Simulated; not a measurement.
# CdPbS2: energies, forces and stress near the listed structure

A set of self-consistent runs on CdPbS2 under moves of single atoms, further strains and shifts, swapped elements, distortions that keep the symmetry, to map its energy surface near the listed cell.

Program: an electronic-structure code. Level of theory: DFT PBEsol, scalar-relativistic, plane waves, PAW. These are calculated values, not measurements.

### Step 1. The structure to begin with

Symmetry: P4/mmm, No. 123, tetragonal system. Conventional cell: a = 4.092 Å, b = 4.092 Å, c = 5.794 Å, α = 90.00°, β = 90.00°, γ = 90.00°. Around Cd (site symmetry 4/mmm) lie 6 S at 2.89 to 2.90 Å. Around Pb (site symmetry 4/mmm) lie 6 S at 2.89 to 2.90 Å. S (site symmetry 4/mmm) is surrounded by 4 Pb at 2.89 Å and 2 Cd at 2.90 Å. S (site symmetry 4/mmm) is surrounded by 4 Cd at 2.89 Å and 2 Pb at 2.90 Å.

Coordinates:

```cif
data_structure
_symmetry_space_group_name_H-M 'P4/mmm'
_symmetry_Int_Tables_number 123
_cell_length_a 4.0916
_cell_length_b 4.0916
_cell_length_c 5.7944
_cell_angle_alpha 90.000
_cell_angle_beta 90.000
_cell_angle_gamma 90.000
_cell_volume 97.00
loop_
_atom_site_label
_atom_site_type_symbol
_atom_site_symmetry_multiplicity
_atom_site_Wyckoff_symbol
_atom_site_fract_x
_atom_site_fract_y
_atom_site_fract_z
_atom_site_occupancy
Cd1 Cd 1 c 0.50000 0.50000 0.00000 1
Pb1 Pb 1 b 0.00000 0.00000 0.50000 1
S1 S 1 d 0.50000 0.50000 0.50000 1
S2 S 1 a 0.00000 0.00000 0.00000 1
```

The structure comes from the Materials Project (structure only).

### Step 2. A distortion of lower symmetry

What differs from the listed cell: strain xx, yy, zz, yz, xz, xy = -2.9, -2.6, -4.2, +0.6, +0.0, +0.0 %; atoms moved by 0.10 Å root mean square, at most 0.12 Å.

Input file input.yaml:

```yaml
crystal:
  lattice:
    - [3.9725159929, 0.0, 0.0]
    - [0.0, 3.9870001896, 0.0225446113]
    - [0.0, 0.0319272928, 5.5491489051]
  atoms:
    - { symbol: Cd, position: [-0.0202404829, 0.0, 0.0] }
    - { symbol: Pb, position: [0.5235137644, 0.5, 0.5] }
    - { symbol: S, position: [0.0250223828, 0.0, 0.5] }
    - { symbol: S, position: [0.4717043357, 0.5, 0.0] }
basis:
  ecutwfc: 420
kpoints:
  mp_grid: { grid: [10, 10, 8] }
hamiltonian:
  xc: pbesol
scf:
  occupations: { method: gaussian, width: 0.1 }
output:
  forces: true
  stress: true
  eigenvalues: true
```

What it wrote (excerpt; [...] marks lines left out):

```text
Warning: RAYON_NUM_THREADS=1 ignored (pool sized by the plan → 1); use --threads N
[...]
Pseudopotentials: kind: paw
Pseudopotential: Cd, paw, valence charge 20, recommended cutoff 420 eV (normal), Cd.paw
Pseudopotential: Pb, paw, valence charge 14, recommended cutoff 420 eV (normal), Pb.paw
Pseudopotential: S, paw, valence charge 6, recommended cutoff 420 eV (normal), S.paw
Functional definition: PBEsol
[...]
Crystal: 4 atoms, lattice volume = 87.887 Å³
Basis set: ecut = 420 eV, 1725 PW (Γ), exchange–correlation on 54×54×80 points (8 copies of the dense FFT grid, shifted against one another)
Bands: 28, of which v1, the nominal top of the filled ones, is band 23 counted from 1 (22 counted from 0)
Symmetry: 2 space group operations
Space group: P2 (ITA 3), of the structure as read, at distance tolerance 4.4e-5 Å
k-points: 252 of 800 (time reversal used)
[...]
SCF iter   1: F=—  HF=-21710.671047 eV  |F-HF|=—  |Δ(HF+E_count)|=         —  Δρ=5.96e-3  dr2=5.07e-2  ethr=1.77e-3  ⟨swp⟩=6.2  Hψ=30375  notcnv=0
[...]
SCF iter   7: F=-21710.655569 eV  HF=-21710.655569 eV  |F-HF|=3.20e-8  |Δ(HF+E_count)|=   4.97e-8  Δρ=8.39e-6  dr2=7.04e-8  ethr=2.17e-10  ⟨swp⟩=8.3  Hψ=36937  notcnv=0
[...]
SCF converged after 7 iterations
Free energy (F): -21710.655569 eV
[...]
E sigma→0 (E₀):  -21710.654391 eV
Entropy (-TS):   -0.002357 eV (-0.589 meV/atom)
Fermi energy:    10.143730 eV
[...]
--- Forces (eV/Å), atoms counted from 1 ---
  atom   1  Cd     0.01485106     0.00000000     0.00000000
  atom   2  Pb    -0.06913046     0.00000000     0.00000000
  atom   3  S     -0.11987398     0.00000000     0.00000000
  atom   4  S      0.17414854     0.00000000     0.00000000
[...]
--- Stress (GPa, compression-positive) ---
        1.917713       0.000000       0.000000
        0.000000       2.010633      -0.244079
        0.000000      -0.244079       3.284019
  P = ⅓ Tr σ = 2.4041 GPa (24.041 kbar)
--- Band table (eV; the first three rows and the last of 252) ---
  k-point 0: bands = ["-92.3036", "-53.4080", "-53.4036", "-53.4027", "-6.6647", "-6.5128", "-6.4581", "-6.4201", "-6.4201", "-4.0822", "-2.2077", "1.5436", "1.6521", "1.7010", "1.7027", "1.9871", "4.0771", "4.4484", "6.4127", "6.4783", "7.9709", "8.0907", "8.1132", "9.2718", "14.1856", [...]
[...]
```

Wall time 48 s (1 thread of an Arm CPU, shared host); peak memory 0.68 GiB.

### Step 3. A distortion of lower symmetry

What differs from the listed cell: strain xx, yy, zz, yz, xz, xy = +2.6, +2.8, +5.7, +0.0, +0.0, +0.0 %; atoms moved by 0.10 Å root mean square, at most 0.17 Å.

Input file input.yaml:

```yaml
crystal:
  lattice:
    - [4.1999260649, 0.0, 0.0]
    - [0.0, 4.205286036, 0.0]
    - [0.0, 0.0, 6.1255205588]
  atoms:
    - { symbol: Cd, position: [0.0, 0.0, -0.0105054977] }
    - { symbol: Pb, position: [0.5, 0.5, 0.4852628205] }
    - { symbol: S, position: [0.0, 0.0, 0.5291319817] }
    - { symbol: S, position: [0.5, 0.5, -0.0038893044] }
basis:
  ecutwfc: 420
kpoints:
  mp_grid: { grid: [10, 10, 6] }
hamiltonian:
  xc: pbesol
scf:
  occupations: { method: gaussian, width: 0.1 }
output:
  forces: true
  stress: true
  eigenvalues: true
```

What it wrote (excerpt; [...] marks lines left out):

```text
Warning: RAYON_NUM_THREADS=1 ignored (pool sized by the plan → 1); use --threads N
[...]
Pseudopotentials: kind: paw
Pseudopotential: Cd, paw, valence charge 20, recommended cutoff 420 eV (normal), Cd.paw
Pseudopotential: Pb, paw, valence charge 14, recommended cutoff 420 eV (normal), Pb.paw
Pseudopotential: S, paw, valence charge 6, recommended cutoff 420 eV (normal), S.paw
Functional definition: PBEsol
[...]
Crystal: 4 atoms, lattice volume = 108.188 Å³
Basis set: ecut = 420 eV, 2129 PW (Γ), exchange–correlation on 60×60×90 points (8 copies of the dense FFT grid, shifted against one another)
Bands: 28, of which v1, the nominal top of the filled ones, is band 23 counted from 1 (22 counted from 0)
Symmetry: 4 space group operations
Space group: Pmm2 (ITA 25), of the structure as read, at distance tolerance 4.8e-5 Å
k-points: 144 of 600 (time reversal used)
[...]
SCF iter   1: F=—  HF=-21710.217712 eV  |F-HF|=—  |Δ(HF+E_count)|=         —  Δρ=5.33e-3  dr2=5.51e-2  ethr=1.77e-3  ⟨swp⟩=6.1  Hψ=16848  notcnv=0
[...]
SCF iter   8: F=-21710.202669 eV  HF=-21710.202669 eV  |F-HF|=1.61e-9  |Δ(HF+E_count)|=   2.36e-8  Δρ=2.47e-6  dr2=1.33e-8  ethr=2.17e-10  ⟨swp⟩=8.4  Hψ=16973  notcnv=0
[...]
SCF converged after 8 iterations
Free energy (F): -21710.202669 eV
[...]
E sigma→0 (E₀):  -21710.201070 eV
Entropy (-TS):   -0.003198 eV (-0.799 meV/atom)
Fermi energy:    6.855151 eV
[...]
--- Forces (eV/Å), atoms counted from 1 ---
  atom   1  Cd    -0.00000000     0.00000000    -0.36845766
  atom   2  Pb     0.00000000     0.00000000     0.16103566
  atom   3  S      0.00000000     0.00000000    -0.00349458
  atom   4  S      0.00000000     0.00000000     0.21092934
[...]
--- Stress (GPa, compression-positive) ---
       -7.293628       0.000000      -0.000000
        0.000000      -7.351074       0.000000
       -0.000000       0.000000      -7.743074
  P = ⅓ Tr σ = -7.4626 GPa (-74.626 kbar)
--- Band table (eV; the first three rows and the last of 144) ---
[... band rows left out ...]
[...]
```

Wall time 33 s (1 thread of an Arm CPU, shared host); peak memory 0.57 GiB.

### Step 4. One atom moved

The change: atom 3 (S) moved by 0.04 Å.

Input file input.yaml:

```yaml
crystal:
  lattice:
    - [4.091581, 0.0, 0.0]
    - [0.0, 4.091581, 0.0]
    - [0.0, 0.0, 5.794427]
  atoms:
    - { symbol: Cd, position: [0.0, 0.0, 0.0] }
    - { symbol: Pb, position: [0.5, 0.5, 0.5] }
    - { symbol: S, position: [0.0, 0.0109981936, 0.5] }
    - { symbol: S, position: [0.5, 0.5, 0.0] }
basis:
  ecutwfc: 420
kpoints:
  mp_grid: { grid: [10, 10, 6] }
hamiltonian:
  xc: pbesol
scf:
  occupations: { method: gaussian, width: 0.1 }
output:
  forces: true
  stress: true
  eigenvalues: true
```

What it wrote (excerpt; [...] marks lines left out):

```text
Warning: RAYON_NUM_THREADS=1 ignored (pool sized by the plan → 1); use --threads N
[...]
Pseudopotentials: kind: paw
Pseudopotential: Cd, paw, valence charge 20, recommended cutoff 420 eV (normal), Cd.paw
Pseudopotential: Pb, paw, valence charge 14, recommended cutoff 420 eV (normal), Pb.paw
Pseudopotential: S, paw, valence charge 6, recommended cutoff 420 eV (normal), S.paw
Functional definition: PBEsol
[...]
Crystal: 4 atoms, lattice volume = 97.005 Å³
Basis set: ecut = 420 eV, 1891 PW (Γ), exchange–correlation on 60×60×80 points (8 copies of the dense FFT grid, shifted against one another)
Bands: 28, of which v1, the nominal top of the filled ones, is band 23 counted from 1 (22 counted from 0)
Symmetry: 4 space group operations
Space group: Pmm2 (ITA 25), of the structure as read, at distance tolerance 4.6e-5 Å
k-points: 144 of 600 (time reversal used)
[...]
SCF iter   1: F=—  HF=-21710.637738 eV  |F-HF|=—  |Δ(HF+E_count)|=         —  Δρ=5.64e-3  dr2=5.23e-2  ethr=1.77e-3  ⟨swp⟩=6.0  Hψ=16897  notcnv=0
[...]
SCF iter   7: F=-21710.622662 eV  HF=-21710.622662 eV  |F-HF|=9.93e-10  |Δ(HF+E_count)|=   1.08e-7  Δρ=2.80e-6  dr2=5.79e-9  ethr=2.17e-10  ⟨swp⟩=8.6  Hψ=18004  notcnv=0
[...]
SCF converged after 7 iterations
Free energy (F): -21710.622662 eV
[...]
E sigma→0 (E₀):  -21710.621665 eV
Entropy (-TS):   -0.001994 eV (-0.499 meV/atom)
Fermi energy:    8.515085 eV
[...]
--- Forces (eV/Å), atoms counted from 1 ---
  atom   1  Cd     0.00000000    -0.00176259     0.00000000
  atom   2  Pb     0.00000000     0.05876662     0.00000000
  atom   3  S      0.00000000    -0.08261518     0.00000000
  atom   4  S      0.00000000     0.02561301     0.00000000
[...]
--- Stress (GPa, compression-positive) ---
       -3.602648       0.000000       0.000000
        0.000000      -3.596126       0.000000
        0.000000       0.000000      -3.930019
  P = ⅓ Tr σ = -3.7096 GPa (-37.096 kbar)
--- Band table (eV; the first three rows and the last of 144) ---
[... band rows left out ...]
[...]
```

Wall time 28 s (1 thread of an Arm CPU, shared host); peak memory 0.54 GiB.

Sizes of the forces (eV/Å): Cd1 0.00, Pb2 0.06, S3 0.08, S4 0.03.

### Step 5. A change within the space group

The change: strain xx, yy, zz, yz, xz, xy = +2.4, +2.4, +3.9, +0.0, +0.0, +0.0 %.

Input file input.yaml:

```yaml
crystal:
  lattice:
    - [4.1907200076, 0.0, 0.0]
    - [0.0, 4.1907200076, 0.0]
    - [0.0, 0.0, 6.0217423712]
  atoms:
    - { symbol: Cd, position: [0.0, 0.0, 0.0] }
    - { symbol: Pb, position: [0.5, 0.5, 0.5] }
    - { symbol: S, position: [0.0, 0.0, 0.5] }
    - { symbol: S, position: [0.5, 0.5, 0.0] }
basis:
  ecutwfc: 420
kpoints:
  mp_grid: { grid: [10, 10, 8] }
hamiltonian:
  xc: pbesol
scf:
  occupations: { method: gaussian, width: 0.1 }
output:
  forces: true
  stress: true
  eigenvalues: true
```

What it wrote (excerpt; [...] marks lines left out):

```text
Warning: RAYON_NUM_THREADS=1 ignored (pool sized by the plan → 1); use --threads N
[...]
Pseudopotentials: kind: paw
Pseudopotential: Cd, paw, valence charge 20, recommended cutoff 420 eV (normal), Cd.paw
Pseudopotential: Pb, paw, valence charge 14, recommended cutoff 420 eV (normal), Pb.paw
Pseudopotential: S, paw, valence charge 6, recommended cutoff 420 eV (normal), S.paw
Functional definition: PBEsol
[...]
Crystal: 4 atoms, lattice volume = 105.755 Å³
Basis set: ecut = 420 eV, 2041 PW (Γ), exchange–correlation on 60×60×90 points (8 copies of the dense FFT grid, shifted against one another)
Bands: 28, of which v1, the nominal top of the filled ones, is band 23 counted from 1 (22 counted from 0)
Symmetry: 16 space group operations
Space group: P4/mmm (ITA 123), of the structure as read, at distance tolerance 4.7e-5 Å
k-points: 105 of 800
[...]
SCF iter   1: F=—  HF=-21710.332790 eV  |F-HF|=—  |Δ(HF+E_count)|=         —  Δρ=5.51e-3  dr2=5.65e-2  ethr=1.77e-3  ⟨swp⟩=5.9  Hψ=12151  notcnv=0
[...]
SCF iter   8: F=-21710.317149 eV  HF=-21710.317149 eV  |F-HF|=6.49e-9  |Δ(HF+E_count)|=   3.50e-8  Δρ=3.80e-6  dr2=2.02e-8  ethr=2.17e-10  ⟨swp⟩=8.3  Hψ=12510  notcnv=0
[...]
SCF converged after 8 iterations
Free energy (F): -21710.317149 eV
[...]
E sigma→0 (E₀):  -21710.315692 eV
Entropy (-TS):   -0.002914 eV (-0.729 meV/atom)
Fermi energy:    7.156446 eV
[...]
--- Forces (eV/Å), atoms counted from 1 ---
  atom   1  Cd    -0.00000000     0.00000000     0.00000000
  atom   2  Pb     0.00000000    -0.00000000    -0.00000000
  atom   3  S      0.00000000     0.00000000     0.00000000
  atom   4  S     -0.00000000    -0.00000000    -0.00000000
[...]
--- Stress (GPa, compression-positive) ---
       -6.865264       0.000000      -0.000000
        0.000000      -6.865264       0.000000
       -0.000000       0.000000      -7.644174
  P = ⅓ Tr σ = -7.1249 GPa (-71.249 kbar)
--- Band table (eV; the first three rows and the last of 105) ---
[... band rows left out ...]
[...]
```

Run time: 14 s. Hardware: 1 thread of an Arm CPU, shared host; peak memory 0.51 GiB.

### Step 6. One element swapped, cell strained: Pb → Ge, first probe

Against the listed cell: Ge takes all sites of Pb, and lengths are scaled by 0.969 as a first guess of the size; strain xx, yy, zz, yz, xz, xy = +3.1, +3.1, +3.1, +0.0, +0.0, +0.0 %.

Input file input.yaml:

```yaml
crystal:
  lattice:
    - [4.0877170091, 0.0, 0.0]
    - [0.0, 4.0877170091, 0.0]
    - [0.0, 0.0, 5.7889548822]
  atoms:
    - { symbol: Cd, position: [0.0, 0.0, 0.0] }
    - { symbol: Ge, position: [0.5, 0.5, 0.5] }
    - { symbol: S, position: [0.0, 0.0, 0.5] }
    - { symbol: S, position: [0.5, 0.5, 0.0] }
basis:
  ecutwfc: 420
kpoints:
  mp_grid: { grid: [4, 4, 4] }
hamiltonian:
  xc: pbesol
scf:
  occupations: { method: gaussian, width: 0.1 }
output:
  forces: true
  stress: true
  eigenvalues: true
```

What it wrote (excerpt; [...] marks lines left out):

```text
Warning: RAYON_NUM_THREADS=1 ignored (pool sized by the plan → 1); use --threads N
[...]
Pseudopotentials: kind: paw
Pseudopotential: Cd, paw, valence charge 20, recommended cutoff 420 eV (normal), Cd.paw
Pseudopotential: Ge, paw, valence charge 14, recommended cutoff 420 eV (normal), Ge.paw
Pseudopotential: S, paw, valence charge 6, recommended cutoff 420 eV (normal), S.paw
Functional definition: PBEsol
[...]
Crystal: 4 atoms, lattice volume = 96.730 Å³
Basis set: ecut = 420 eV, 1891 PW (Γ), exchange–correlation on 60×60×80 points (8 copies of the dense FFT grid, shifted against one another)
Bands: 28, of which v1, the nominal top of the filled ones, is band 23 counted from 1 (22 counted from 0)
Symmetry: 16 space group operations
Space group: P4/mmm (ITA 123), of the structure as read, at distance tolerance 4.6e-5 Å
k-points: 18 of 64
[...]
SCF iter   1: F=—  HF=-14208.179956 eV  |F-HF|=—  |Δ(HF+E_count)|=         —  Δρ=4.37e-3  dr2=2.55e-2  ethr=1.77e-3  ⟨swp⟩=5.2  Hψ=1918  notcnv=0
[...]
SCF iter   7: F=-14208.173186 eV  HF=-14208.173186 eV  |F-HF|=3.50e-8  |Δ(HF+E_count)|=   8.92e-8  Δρ=5.96e-6  dr2=3.50e-8  ethr=2.17e-10  ⟨swp⟩=7.9  Hψ=2272  notcnv=0
[...]
SCF converged after 7 iterations
Free energy (F): -14208.173186 eV
[...]
E sigma→0 (E₀):  -14208.173185 eV
Entropy (-TS):   -0.000001 eV (-0.000 meV/atom)
Fermi energy:    6.675271 eV
[...]
--- Forces (eV/Å), atoms counted from 1 ---
  atom   1  Cd    -0.00000000    -0.00000000     0.00000000
  atom   2  Ge     0.00000000     0.00000000     0.00000000
  atom   3  S     -0.00000000    -0.00000000     0.00000000
  atom   4  S      0.00000000     0.00000000     0.00000000
[...]
--- Stress (GPa, compression-positive) ---
      -10.739257       0.000000       0.000000
        0.000000     -10.739257       0.000000
        0.000000       0.000000     -10.655026
  P = ⅓ Tr σ = -10.7112 GPa (-107.112 kbar)
--- Band table (eV; the first three rows and the last of 18) ---
[...]
```

It took 2.6 s on 1 thread of an Arm CPU, shared host; peak memory 0.36 GiB.

### Step 7. One element swapped, cell strained: Pb → Ge

input.yaml: that of step 6 with these lines changed.

```diff
@@ -13,3 +13,3 @@
 kpoints:
-  mp_grid: { grid: [4, 4, 4] }
+  mp_grid: { grid: [10, 10, 8] }
 hamiltonian:
```

What it wrote (excerpt; [...] marks lines left out):

```text
Warning: RAYON_NUM_THREADS=1 ignored (pool sized by the plan → 1); use --threads N
[...]
Pseudopotentials: kind: paw
Pseudopotential: Cd, paw, valence charge 20, recommended cutoff 420 eV (normal), Cd.paw
Pseudopotential: Ge, paw, valence charge 14, recommended cutoff 420 eV (normal), Ge.paw
Pseudopotential: S, paw, valence charge 6, recommended cutoff 420 eV (normal), S.paw
Functional definition: PBEsol
[...]
Crystal: 4 atoms, lattice volume = 96.730 Å³
Basis set: ecut = 420 eV, 1891 PW (Γ), exchange–correlation on 60×60×80 points (8 copies of the dense FFT grid, shifted against one another)
Bands: 28, of which v1, the nominal top of the filled ones, is band 23 counted from 1 (22 counted from 0)
Symmetry: 16 space group operations
Space group: P4/mmm (ITA 123), of the structure as read, at distance tolerance 4.6e-5 Å
k-points: 105 of 800
[...]
SCF iter   1: F=—  HF=-14208.200255 eV  |F-HF|=—  |Δ(HF+E_count)|=         —  Δρ=4.48e-3  dr2=2.95e-2  ethr=1.77e-3  ⟨swp⟩=5.2  Hψ=11236  notcnv=0
[...]
SCF iter   8: F=-14208.192281 eV  HF=-14208.192281 eV  |F-HF|=2.24e-8  |Δ(HF+E_count)|=   7.21e-8  Δρ=6.08e-6  dr2=8.27e-8  ethr=2.17e-10  ⟨swp⟩=6.5  Hψ=13178  notcnv=0
[...]
SCF converged after 8 iterations
Free energy (F): -14208.192281 eV
[...]
E sigma→0 (E₀):  -14208.191670 eV
Entropy (-TS):   -0.001222 eV (-0.306 meV/atom)
Fermi energy:    6.604013 eV
[...]
--- Forces (eV/Å), atoms counted from 1 ---
  atom   1  Cd    -0.00000000    -0.00000000     0.00000000
  atom   2  Ge     0.00000000     0.00000000     0.00000000
  atom   3  S      0.00000000     0.00000000     0.00000000
  atom   4  S      0.00000000     0.00000000     0.00000000
[...]
--- Stress (GPa, compression-positive) ---
      -10.751019       0.000000       0.000000
        0.000000     -10.751019       0.000000
        0.000000       0.000000     -10.704056
  P = ⅓ Tr σ = -10.7354 GPa (-107.354 kbar)
--- Band table (eV; the first three rows and the last of 105) ---
[...]
```

It took 13 s on 1 thread of an Arm CPU, shared host; peak memory 0.49 GiB.

### Step 8. A change within the space group

What differs from the listed cell: strain xx, yy, zz, yz, xz, xy = +3.5, +3.5, +6.5, +0.0, +0.0, +0.0 %.

Input file input.yaml:

```yaml
crystal:
  lattice:
    - [4.2343362611, 0.0, 0.0]
    - [0.0, 4.2343362611, 0.0]
    - [0.0, 0.0, 6.170427368]
  atoms:
    - { symbol: Cd, position: [0.0, 0.0, 0.0] }
    - { symbol: Pb, position: [0.5, 0.5, 0.5] }
    - { symbol: S, position: [0.0, 0.0, 0.5] }
    - { symbol: S, position: [0.5, 0.5, 0.0] }
basis:
  ecutwfc: 420
kpoints:
  mp_grid: { grid: [10, 10, 8] }
hamiltonian:
  xc: pbesol
scf:
  occupations: { method: gaussian, width: 0.1 }
output:
  forces: true
  stress: true
  eigenvalues: true
  populations: true
```

What it wrote (excerpt; [...] marks lines left out):

```text
Warning: RAYON_NUM_THREADS=1 ignored (pool sized by the plan → 1); use --threads N
[...]
Pseudopotentials: kind: paw
Pseudopotential: Cd, paw, valence charge 20, recommended cutoff 420 eV (normal), Cd.paw
Pseudopotential: Pb, paw, valence charge 14, recommended cutoff 420 eV (normal), Pb.paw
Pseudopotential: S, paw, valence charge 6, recommended cutoff 420 eV (normal), S.paw
Functional definition: PBEsol
[...]
Crystal: 4 atoms, lattice volume = 110.633 Å³
Basis set: ecut = 420 eV, 2149 PW (Γ), exchange–correlation on 60×60×90 points (8 copies of the dense FFT grid, shifted against one another)
Bands: 28, of which v1, the nominal top of the filled ones, is band 23 counted from 1 (22 counted from 0)
Symmetry: 16 space group operations
Space group: P4/mmm (ITA 123), of the structure as read, at distance tolerance 4.8e-5 Å
k-points: 105 of 800
[...]
SCF converged after 8 iterations
Free energy (F): -21710.076023 eV
[...]
E sigma→0 (E₀):  -21710.074434 eV
Entropy (-TS):   -0.003178 eV (-0.795 meV/atom)
Fermi energy:    6.521161 eV
[...]
--- Forces (eV/Å), atoms counted from 1 ---
  atom   1  Cd    -0.00000000    -0.00000000     0.00000000
  atom   2  Pb     0.00000000    -0.00000000     0.00000000
  atom   3  S     -0.00000000     0.00000000     0.00000000
  atom   4  S      0.00000000     0.00000000     0.00000000
[...]
--- Stress (GPa, compression-positive) ---
       -8.011668       0.000000       0.000000
        0.000000      -8.011668       0.000000
        0.000000       0.000000      -8.860570
  P = ⅓ Tr σ = -8.2946 GPa (-82.946 kbar)
--- Band table (eV; the first three rows and the last of 105) ---
[... band rows left out ...]
[...]
--- Löwdin populations: 4 sites ---
  site symbol       q [e]
     0     Cd     18.8679
     1     Pb     13.5257
     2      S      6.5904
     3      S      6.7921
  spilling = 0.004867 (of n_electrons = 46.000000)
```

Run time: 17 s. Hardware: 1 thread of an Arm CPU, shared host; peak memory 0.51 GiB.

Per atom:

```
atom  Löwdin electrons
 Cd1             18.87
 Pb2             13.53
  S3              6.59
  S4              6.79
```

The Löwdin counts miss 0.22 of the 46 electrons, which the atomic orbitals do not span, so they are no charges.

### Step 9. Summary of results

| step | case | energy (meV/atom) | pressure (GPa) | largest force (eV/Å) | gap on the mesh (eV) |
| --- | --- | --- | --- | --- | --- |
| 2 | a distortion of lower symmetry | +0.0 | 2.4 | 0.17 | 0.00 |
| 3 | a distortion of lower symmetry | +113.3* | -7.5 | 0.37 | 0.00 |
| 4 | one atom moved | +8.2* | -3.7 | 0.08 | 0.00 |
| 5 | a change within the space group | +84.7 | -7.1 | 0.00 | 0.00 |
| 7 | one element swapped, cell strained: Pb → Ge | n/a | -10.7 | 0.00 | 0.00 |
| 8 | a change within the space group | +145.0 | -8.3 | 0.00 | 0.00 |

Energies are counted from step 2, with the smearing taken to zero; a star marks another k mesh, which can shift energies by itself, so starred rows don't rank against the others. Other atoms or functionals have another zero of energy (n/a). A gap of 0.00 means none on the mesh at this level.

Among the distorted cells of the listed formula and level the largest force, 0.37 eV/Å, acts on Cd1 in step 3. The pressure is 2.4 GPa in the smallest cell and -8.3 GPa in the largest; between them shape and moved atoms count too. The distorted cells of the listed formula and level show no gap on the mesh. Spin-orbit coupling is left out for Pb.
